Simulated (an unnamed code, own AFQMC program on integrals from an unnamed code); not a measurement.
# AlGe+ (singlet): quantum Monte Carlo beside coupled cluster, 6-31G, part 2 of 4

unnamed code, Gaussian basis, and an in-house AFQMC program on its integrals; all values are calculated; 6-31G, frozen cores. Earlier steps stand in the parts before.

### 16 PBE (unrestricted)

File in.yaml:

```yaml
crystal:
  periodic: [false, false, false]
  atoms:
    - {symbol: Ge, position_ang: [0.000000, 0.000000, 0.000000]}
    - {symbol: Al, position_ang: [0.000000, 0.000000, 2.446378]}
basis:
  gaussian: {orbitals: def2-TZVP}
total_charge: 1
magnetization: {spin_polarized: true, initial_magnetization: 0}
hamiltonian: {xc: {name: PBE}}
output: {orbitals: {seedname: orbitals}}
```

Command:

```console
dft run in.yaml --threads 1 --pin off --events-out ev --progress --plain --max-ram 8192MiB --backend cpu
```

Output, cut to the lines that bear on the results:

```text
Functional definition: PBE
  name "PBE"
  cite "Perdew, Burke & Ernzerhof, Phys. Rev. Lett. 77, 3865 (1996) doi:10.1103/PhysRevLett.77.3865"
  parent pbe
[...]
617 factors; their error is unknown
[...]
mean field -63093.43324110 eV, -2318.6409053454 hartree, gradient 7.2e-6 eV, S^2 1.010887; 20 other end points of the search recorded, 0 dependent functions left out
reference -63093.43327095 eV, -2318.6409064424 hartree; 22, 22 occupied and 63, 63 virtual orbitals, 617 factors
Total energy: -63093.43327095 eV, -2318.6409064424 hartree
```

Run time: 21 s. Hardware: 1 thread of AMD EPYC 7R13 (Zen 3), shared host; peak memory 1.6 GiB.

From the report: ⟨S²⟩ of the determinant 1.011 (pure singlet: 0.00). The determinant of PBE (⟨S²⟩ 1.01) is far from a pure spin state, so its energy mixes those of several spin states; that is harmless only where they are near-degenerate.

### 17 r2SCAN (unrestricted)

Edit in.yaml of step 16 so:

```diff
@@ -9,3 +9,2 @@
 magnetization: {spin_polarized: true, initial_magnetization: 0}
-hamiltonian: {xc: {name: PBE}}
-output: {orbitals: {seedname: orbitals}}
+hamiltonian: {xc: {name: r2SCAN}}
```

Same command.

Output, cut to the lines that bear on the results:

```text
Functional definition: r2SCAN
  name "r2SCAN"
  cite "Furness, Kaplan, Ning, Perdew & Sun, J. Phys. Chem. Lett. 11, 8208 (2020) doi:10.1021/acs.jpclett.0c02405"
  cite "Furness, Kaplan, Ning, Perdew & Sun, J. Phys. Chem. Lett. 11, 9248 (2020) doi:10.1021/acs.jpclett.0c03077"
  parent r2scan
[...]
617 factors; their error is unknown
[...]
mean field -63104.37699645 eV, -2319.0430809365 hartree, gradient 9.4e-6 eV, S^2 1.014888; 15 other end points of the search recorded, 0 dependent functions left out
reference -63104.37700925 eV, -2319.0430814071 hartree; 22, 22 occupied and 63, 63 virtual orbitals, 617 factors
Total energy: -63104.37700925 eV, -2319.0430814071 hartree
```

It took 42 s on 1 thread of AMD EPYC 7R13 (Zen 3), shared host; peak memory 1.6 GiB.

From the report: ⟨S²⟩ of the determinant 1.015 (pure singlet: 0.00). The determinant of r2SCAN (⟨S²⟩ 1.01) is far from a pure spin state, so its energy mixes those of several spin states; that is harmless only where they are near-degenerate.

### 18 PBE0 (unrestricted)

Edit in.yaml of step 17 so:

```diff
@@ -9,2 +9,3 @@
 magnetization: {spin_polarized: true, initial_magnetization: 0}
-hamiltonian: {xc: {name: r2SCAN}}
+hamiltonian: {xc: {name: PBE0}}
+output: {orbitals: {seedname: orbitals}}
```

Same command.

Output, cut to the lines that bear on the results:

```text
Functional definition: PBE0
  name "PBE0"
  cite "Adamo & Barone, J. Chem. Phys. 110, 6158 (1999) doi:10.1063/1.478522"
  cite "Perdew, Burke & Ernzerhof, Phys. Rev. Lett. 77, 3865 (1996) doi:10.1103/PhysRevLett.77.3865"
  parent pbe
[...]
680 factors; their error is unknown
[...]
mean field -63095.29237463 eV, -2318.7092272425 hartree, gradient 4.2e-6 eV, S^2 1.026990; 14 other end points of the search recorded, 0 dependent functions left out
reference -63095.29239733 eV, -2318.7092280766 hartree; 22, 22 occupied and 63, 63 virtual orbitals, 680 factors
Total energy: -63095.29239733 eV, -2318.7092280766 hartree
```

Run time: 25 s. Hardware: 1 thread of AMD EPYC 7R13 (Zen 3), shared host; peak memory 1.6 GiB.

From the report: ⟨S²⟩ of the determinant 1.027 (pure singlet: 0.00). The determinant of PBE0 (⟨S²⟩ 1.03) is far from a pure spin state, so its energy mixes those of several spin states; that is harmless only where they are near-degenerate.

### 19 B3LYP (unrestricted)

Edit in.yaml of step 18 so:

```diff
@@ -9,3 +9,2 @@
 magnetization: {spin_polarized: true, initial_magnetization: 0}
-hamiltonian: {xc: {name: PBE0}}
-output: {orbitals: {seedname: orbitals}}
+hamiltonian: {xc: {name: B3LYP}}
```

Launched as before.

Output, cut to the lines that bear on the results:

```text
Functional definition: B3LYP
  name "B3LYP"
  cite "Stephens, Devlin, Chabalowski & Frisch, J. Phys. Chem. 98, 11623 (1994) doi:10.1021/j100096a001"
  cite "Becke, Phys. Rev. A 38, 3098 (1988) doi:10.1103/PhysRevA.38.3098"
  cite "Lee, Yang & Parr, Phys. Rev. B 37, 785 (1988) doi:10.1103/PhysRevB.37.785"
  cite "Vosko, Wilk & Nusair, Can. J. Phys. 58, 1200 (1980) doi:10.1139/p80-159"
[...]
648 factors; their error is unknown
[...]
mean field -63107.44422826 eV, -2319.1557996266 hartree, gradient 2.6e-6 eV, S^2 1.019330; 18 other end points of the search recorded, 0 dependent functions left out
reference -63107.44440850 eV, -2319.1558062502 hartree; 22, 22 occupied and 63, 63 virtual orbitals, 648 factors
Total energy: -63107.44440850 eV, -2319.1558062502 hartree
```

Wall time 28 s (1 thread of AMD EPYC 7R13 (Zen 3), shared host); peak memory 1.6 GiB.

From the report: ⟨S²⟩ of the determinant 1.019 (pure singlet: 0.00). The determinant of B3LYP (⟨S²⟩ 1.02) is far from a pure spin state, so its energy mixes those of several spin states; that is harmless only where they are near-degenerate.

### 20 wB97M-V (unrestricted)

Edit in.yaml of step 19 so:

```diff
@@ -9,2 +9,3 @@
 magnetization: {spin_polarized: true, initial_magnetization: 0}
-hamiltonian: {xc: {name: B3LYP}}
+hamiltonian: {xc: {name: wB97M-V}}
+output: {orbitals: {seedname: orbitals}}
```

Launched as before.

Output, cut to the lines that bear on the results:

```text
Functional definition: wB97M-V
  name "wB97M-V"
  cite "Mardirossian & Head-Gordon, J. Chem. Phys. 144, 214110 (2016) doi:10.1063/1.4952647"
  cite "Becke, J. Chem. Phys. 107, 8554 (1997) doi:10.1063/1.475007"
  cite "Vydrov & Van Voorhis, J. Chem. Phys. 133, 244103 (2010) doi:10.1063/1.3521275"
  # Of w^i u^j: cxij and so on, Table III.
[...]
  gx(w, u) = 1 - cx + cx01*u + cx10*w
[...]
      + integral(e_c_pw_mod_opposite_spin*gos(b97_w_opposite, b97_u_opposite)) + vv10(b, c)
645 factors; their error is unknown
127 factors; integrals over basis functions are off by at most 8.7e-5 eV
[...]
mean field -63102.13263803 eV, -2318.9606022858 hartree, gradient 2.6e-6 eV, S^2 1.013107; 9 other end points of the search recorded, 0 dependent functions left out
reference -63102.13267062 eV, -2318.9606034834 hartree; 22, 22 occupied and 63, 63 virtual orbitals, 645 factors
Total energy: -63102.13267062 eV, -2318.9606034834 hartree
```

Run time: 51 s. Hardware: 1 thread of AMD EPYC 7R13 (Zen 3), shared host; peak memory 1.6 GiB.

From the report: ⟨S²⟩ of the determinant 1.013 (pure singlet: 0.00). The determinant of wB97M-V (⟨S²⟩ 1.01) is far from a pure spin state, so its energy mixes those of several spin states; that is harmless only where they are near-degenerate.

### 21 B2PLYP (unrestricted)

Edit in.yaml of step 20 so:

```diff
@@ -9,3 +9,3 @@
 magnetization: {spin_polarized: true, initial_magnetization: 0}
-hamiltonian: {xc: {name: wB97M-V}}
-output: {orbitals: {seedname: orbitals}}
+hamiltonian: {xc: {name: B2PLYP}}
+correlation: {electrons: outside_noble_gas}
```

Launched as before.

Output, cut to the lines that bear on the results:

```text
Functional definition: B2PLYP
  name "B2PLYP"
  cite "Grimme, J. Chem. Phys. 124, 034108 (2006) doi:10.1063/1.2148954"
  cite "Becke, Phys. Rev. A 38, 3098 (1988) doi:10.1103/PhysRevA.38.3098"
  cite "Lee, Yang & Parr, Phys. Rev. B 37, 785 (1988) doi:10.1103/PhysRevB.37.785"
[...]
553 factors; integrals over basis functions are off by at most 1.0e-3 eV
[...]
mean field -63090.36351093 eV, -2318.5280948424 hartree, gradient 3.3e-6 eV, S^2 1.028576; 13 other end points of the search recorded, 0 dependent functions left out
19 core orbitals not correlated: weight in the atoms' cores, before any rotation towards them, 1.000 or more for the frozen orbitals, at most 0.000 for the correlated occupied ones
reference -63090.36362602 eV, -2318.5280990717 hartree; 3, 3 occupied and 63, 63 virtual orbitals, 553 factors
second order -3.07599909 eV of doubles, -0.00000000 eV of singles
Total energy: -63091.19414577 eV, -2318.5586201098 hartree
```

Run time: 24 s. Hardware: 1 thread of AMD EPYC 7R13 (Zen 3), shared host; peak memory 1.6 GiB.

From the report: ⟨S²⟩ of the determinant 1.029 (pure singlet: 0.00). The determinant of B2PLYP (⟨S²⟩ 1.03) is far from a pure spin state, so its energy mixes those of several spin states; that is harmless only where they are near-degenerate.

### 22 Phaseless AFQMC, CISD trial on RHF

It reads the integrals that the CCSD(T) run on this determinant wrote.

Command:

```console
afqmc ham --method phaseless --trial cisd --walkers 4000 --populations 20 --least-time 60 --time-step 0.005 --steps-per-block 50 --equilibration-blocks 28 --max-blocks 4000 --target-error 0.00015 --factor-cut 1e-05 --seed 7221 --release-times 0.24,0.51,0.99,1.62,2.4 --release-step 0.03 --release-every 3 --taylor-order 6
```

Output:

```text
orbitals 23  electrons 3 3  factors 156 of 388
reference energy -2316.57440467 Eh
CCSD correlation -0.09678925 Eh in 16 cycles, weight of the determinant in the CISD state 0.8027
energy of the start -2316.671198 Eh
 block  time / (1/Eh)  mean weight  energy / Eh
     1     0.250  0.9999  -2316.670563
     2     0.500  1.0000  -2316.670430
     3     0.750  1.0001  -2316.670552
     4     1.000  1.0000  -2316.670785
     5     1.250  1.0000  -2316.671116
     6     1.500  1.0000  -2316.671508
     7     1.750  1.0000  -2316.671785
     8     2.000  1.0000  -2316.671972
     9     2.250  1.0000  -2316.672294
    10     2.500  1.0001  -2316.672493
    11     2.750  1.0000  -2316.672797
    12     3.000  0.9999  -2316.673109
    13     3.250  1.0000  -2316.673061
    14     3.500  0.9999  -2316.673373
    15     3.750  1.0000  -2316.673651
    16     4.000  1.0001  -2316.673364
    17     4.250  1.0000  -2316.674050
    18     4.500  1.0001  -2316.674149
    19     4.750  1.0000  -2316.673531
    20     5.000  1.0000  -2316.674370
    21     5.250  1.0001  -2316.674411
    22     5.500  1.0000  -2316.674603
    23     5.750  1.0001  -2316.674308
    24     6.000  0.9999  -2316.674299
    25     6.250  0.9999  -2316.674587
    26     6.500  0.9999  -2316.674520
    27     6.750  1.0000  -2316.674534
    28     7.000  1.0001  -2316.674610
    29     7.250  1.0000  -2316.674678
    30     7.500  0.9999  -2316.674254
    31     7.750  1.0001  -2316.674338
    32     8.000  1.0000  -2316.674145
    33     8.250  1.0000  -2316.674115
    34     8.500  1.0000  -2316.674266
    35     8.750  0.9998  -2316.674215
    36     9.000  1.0001  -2316.674176
    37     9.250  0.9999  -2316.674707
    38     9.500  0.9999  -2316.674482
    39     9.750  1.0000  -2316.674477
    40    10.000  1.0000  -2316.674922
    41    10.250  0.9999  -2316.674499
    42    10.500  0.9999  -2316.674045
    43    10.750  0.9999  -2316.674279
    44    11.000  1.0000  -2316.674591
    45    11.250  1.0000  -2316.674787
    46    11.500  0.9999  -2316.674825
    47    11.750  0.9999  -2316.674436
    48    12.000  1.0000  -2316.674146
    49    12.250  0.9997  -2316.673971
    50    12.500  0.9999  -2316.673932
    51    12.750  0.9999  -2316.674725
    52    13.000  0.9999  -2316.674403
    53    13.250  1.0000  -2316.674194
    54    13.500  1.0000  -2316.673948
    55    13.750  1.0001  -2316.674302
    56    14.000  1.0000  -2316.674320
    57    14.250  1.0000  -2316.674155
    58    14.500  1.0001  -2316.674027
    59    14.750  0.9999  -2316.674225
    60    15.000  1.0000  -2316.674174
    61    15.250  0.9999  -2316.673861
    62    15.500  1.0000  -2316.674316
    63    15.750  1.0000  -2316.674495
    64    16.000  1.0003  -2316.674395
    65    16.250  0.9996  -2316.674368
    66    16.500  1.0001  -2316.673936
    67    16.750  0.9998  -2316.673733
    68    17.000  1.0001  -2316.674193
    69    17.250  1.0001  -2316.674140
    70    17.500  0.9997  -2316.674377
    71    17.750  1.0000  -2316.674378
    72    18.000  0.9998  -2316.674288
    73    18.250  1.0000  -2316.674535
    74    18.500  1.0000  -2316.674117
    75    18.750  1.0001  -2316.673824
    76    19.000  1.0000  -2316.674554
    77    19.250  0.9999  -2316.674195
    78    19.500  0.9998  -2316.674062
error from the spread of 20 populations
released: time / (1/Eh)  energy / Eh  error  mean overlap
  0.24  -2316.674364  0.000158  1.0009
  0.51  -2316.674491  0.000141  1.0014
  0.99  -2316.674764  0.000098  1.0018
  1.62  -2316.675053  0.000093  1.0015
  2.40  -2316.675319  0.000131  1.0016
energy -2316.674290 +/- 0.000137 Eh
```

Energy -63039.9189 ± 0.0037 eV. Caveats: constraint bias not in the error.

### 23 Phaseless AFQMC, CID trial on RHF (settings varied)

It reads the integrals that the CCSD(T) run on this determinant wrote.

Command:

```console
afqmc ham --method phaseless --trial cid --walkers 160 --populations 1 --least-time 40 --time-step 0.04 --steps-per-block 10 --equilibration-blocks 15 --max-blocks 50 --target-error 0.00058 --factor-cut 0.0001 --seed 6175 --release-times 0.2,0.4 --release-step 0.05 --release-every 2 --taylor-order 6
```

Output:

```text
orbitals 23  electrons 3 3  factors 129 of 388
reference energy -2316.57440467 Eh
CCSD correlation -0.09678903 Eh in 16 cycles, weight of the determinant in the CISD state 0.8027
energy of the start -2316.671233 Eh
 block  time / (1/Eh)  mean weight  energy / Eh
     1     0.400  0.9991  -2316.669630
     2     0.800  0.9989  -2316.669806
     3     1.200  0.9976  -2316.669295
     4     1.600  1.0057  -2316.669395
     5     2.000  0.9990  -2316.670291
     6     2.400  1.0032  -2316.670586
     7     2.800  0.9987  -2316.671234
     8     3.200  0.9960  -2316.671916
     9     3.600  0.9940  -2316.673487
    10     4.000  1.0049  -2316.671238
    11     4.400  0.9990  -2316.671678
    12     4.800  0.9965  -2316.670479
    13     5.200  1.0016  -2316.670635
    14     5.600  0.9979  -2316.673452
    15     6.000  1.0028  -2316.672975
    16     6.400  0.9996  -2316.673842
    17     6.800  0.9962  -2316.673427
    18     7.200  0.9985  -2316.673521
    19     7.600  0.9996  -2316.673058
    20     8.000  0.9955  -2316.671358
    21     8.400  0.9981  -2316.670500
    22     8.800  1.0011  -2316.671385
    23     9.200  0.9915  -2316.669792
    24     9.600  1.0026  -2316.672481
    25    10.000  0.9990  -2316.672415
    26    10.400  0.9999  -2316.673075
    27    10.800  1.0038  -2316.673460
    28    11.200  1.0004  -2316.673344
    29    11.600  0.9998  -2316.673999
    30    12.000  0.9998  -2316.674585
    31    12.400  0.9966  -2316.672767
    32    12.800  1.0021  -2316.674218
    33    13.200  0.9984  -2316.672327
    34    13.600  0.9954  -2316.673450
    35    14.000  0.9942  -2316.676022
    36    14.400  0.9959  -2316.677421
    37    14.800  1.0000  -2316.679103
    38    15.200  1.0050  -2316.678809
    39    15.600  0.9903  -2316.674601
    40    16.000  1.0002  -2316.673498
    41    16.400  0.9965  -2316.673148
    42    16.800  0.9983  -2316.672236
    43    17.200  1.0011  -2316.671773
    44    17.600  1.0045  -2316.671809
    45    18.000  0.9955  -2316.673750
    46    18.400  1.0034  -2316.677320
    47    18.800  0.9975  -2316.675837
    48    19.200  1.0037  -2316.674753
    49    19.600  0.9975  -2316.677542
    50    20.000  1.0037  -2316.676210
    51    20.400  0.9976  -2316.674086
    52    20.800  0.9983  -2316.673749
    53    21.200  0.9921  -2316.673738
    54    21.600  0.9985  -2316.675472
    55    22.000  0.9951  -2316.675288
    56    22.400  0.9998  -2316.673776
    57    22.800  1.0024  -2316.676828
    58    23.200  0.9981  -2316.676738
    59    23.600  1.0021  -2316.676737
    60    24.000  0.9940  -2316.682172
    61    24.400  1.0018  -2316.673502
    62    24.800  1.0015  -2316.672278
    63    25.200  1.0047  -2316.673365
    64    25.600  1.0005  -2316.674267
    65    26.000  0.9972  -2316.671604
blocks merged  error / Eh  count
     1  0.000331  50
     2  0.000402  25
     4  0.000544  12
released: time / (1/Eh)  energy / Eh  error  mean overlap
  0.20  -2316.673649  0.000507  0.9958
  0.40  -2316.674124  0.000616  1.0057
energy -2316.674209 +/- 0.000402 Eh
```

Energy -63039.9167 ± 0.0109 eV. The run doesn't count as converged. Caveats: constraint bias not in the error; error not settled.

### 24 Phaseless AFQMC, first-order trial on RHF (settings varied)

It reads the integrals that the CCSD(T) run on this determinant wrote.

Command:

```console
afqmc ham --method phaseless --trial mp1 --walkers 80 --populations 1 --least-time 40 --time-step 0.0025 --steps-per-block 50 --equilibration-blocks 24 --max-blocks 320 --target-error 0.00058 --factor-cut 1e-05 --seed 3189 --taylor-order 6
```

Output:

```text
orbitals 23  electrons 3 3  factors 156 of 388
reference energy -2316.57440467 Eh
CCSD correlation -0.09678925 Eh in 16 cycles, weight of the determinant in the CISD state 0.8027
energy of the start -2316.641889 Eh
 block  time / (1/Eh)  mean weight  energy / Eh
     1     0.125  0.9999  -2316.643424
     2     0.250  1.0002  -2316.644902
     3     0.375  1.0001  -2316.646166
     4     0.500  0.9999  -2316.646987
     5     0.625  0.9998  -2316.649462
     6     0.750  1.0000  -2316.650958
     7     0.875  1.0002  -2316.651344
     8     1.000  1.0000  -2316.653361
     9     1.125  1.0002  -2316.654461
    10     1.250  0.9998  -2316.656642
    17     2.125  0.9999  -2316.665785
    25     3.125  0.9995  -2316.667111
    33     4.125  1.0005  -2316.670316
    41     5.125  1.0004  -2316.666597
    49     6.125  0.9997  -2316.665466
    57     7.125  1.0000  -2316.675938
    65     8.125  0.9999  -2316.679661
    73     9.125  0.9998  -2316.674617
    81    10.125  0.9997  -2316.682365
    89    11.125  1.0001  -2316.680438
    97    12.125  1.0002  -2316.675078
   105    13.125  1.0000  -2316.672990
   113    14.125  1.0002  -2316.672325
   121    15.125  1.0000  -2316.671537
   129    16.125  0.9997  -2316.673173
   137    17.125  1.0000  -2316.672852
   145    18.125  0.9993  -2316.665172
   153    19.125  1.0003  -2316.672790
   161    20.125  0.9993  -2316.674708
   169    21.125  0.9997  -2316.678107
   177    22.125  1.0001  -2316.680520
   185    23.125  0.9999  -2316.678750
   193    24.125  0.9996  -2316.680632
   201    25.125  0.9999  -2316.672826
   209    26.125  0.9999  -2316.672500
   217    27.125  1.0003  -2316.675479
   225    28.125  0.9999  -2316.674822
   233    29.125  1.0001  -2316.672819
   241    30.125  1.0004  -2316.672465
   249    31.125  0.9997  -2316.671007
   257    32.125  0.9998  -2316.668088
   265    33.125  0.9997  -2316.664235
   273    34.125  0.9999  -2316.673767
   281    35.125  1.0000  -2316.666015
   289    36.125  1.0002  -2316.671736
   297    37.125  1.0003  -2316.669168
   305    38.125  0.9998  -2316.686048
   313    39.125  1.0006  -2316.678606
   321    40.125  1.0004  -2316.679993
   329    41.125  0.9998  -2316.677565
   337    42.125  1.0002  -2316.677239
blocks merged  error / Eh  count
     1  0.000293  320
     2  0.000402  160
     4  0.000550  80
     8  0.000723  40
    16  0.000958  20
    32  0.001187  10
energy -2316.673795 +/- 0.000958 Eh
```

Hardware: 1 × NVIDIA H100 80GB HBM3 with 2 threads of AMD EPYC 7R13 (Zen 3), shared host.

Energy -63039.9054 ± 0.0261 eV. The run doesn't count as converged. Caveats: constraint bias not in the error; error not settled; error above the target. The error still grows with block length (0.0197 to 0.0323 eV), so the bar may be too small.

### 25 UHF

File in.yaml:

```yaml
crystal:
  periodic: [false, false, false]
  atoms:
    - {symbol: Ge, position_ang: [0.000000, 0.000000, 0.000000]}
    - {symbol: Al, position_ang: [0.000000, 0.000000, 2.446378]}
basis:
  gaussian: {orbitals: 6-31G}
total_charge: 1
magnetization: {spin_polarized: true, initial_magnetization: 0}
hamiltonian: {xc: hf}
output: {orbitals: {seedname: orbitals}}
```

Command:

```console
dft run in.yaml --threads 1 --pin off --events-out ev --progress --plain --max-ram 24576MiB --backend cuda --devices 0, --max-vram 18GiB
```

Output, cut to the lines that bear on the results:

```text
Functional definition: HF
  name "HF"
  cite "Fock, Z. Phys. 61, 126 (1930) doi:10.1007/BF01340294"
  parent pbe
[...]
388 factors; integrals over basis functions are off by at most 3.5e-4 eV
[...]
mean field -63038.59071507 eV, -2316.6254796874 hartree, gradient 3.3e-6 eV, S^2 1.045112; 9 other end points of the search recorded, 0 dependent functions left out
reference -63038.59071507 eV, -2316.6254796874 hartree; 22, 22 occupied and 20, 20 virtual orbitals, 388 factors
Total energy: -63038.59071507 eV, -2316.6254796874 hartree
```

Run time: 2.7 s. Hardware: 1 × NVIDIA H100 80GB HBM3 with 1 thread of AMD EPYC 7R13 (Zen 3), shared host; peak host memory 1.6 GiB.

From the report: ⟨S²⟩ of the determinant 1.045 (pure singlet: 0.00). The determinant of HF (⟨S²⟩ 1.05) is far from a pure spin state, so its energy mixes those of several spin states; that is harmless only where they are near-degenerate.

(Part 2 of 4 ends here.)
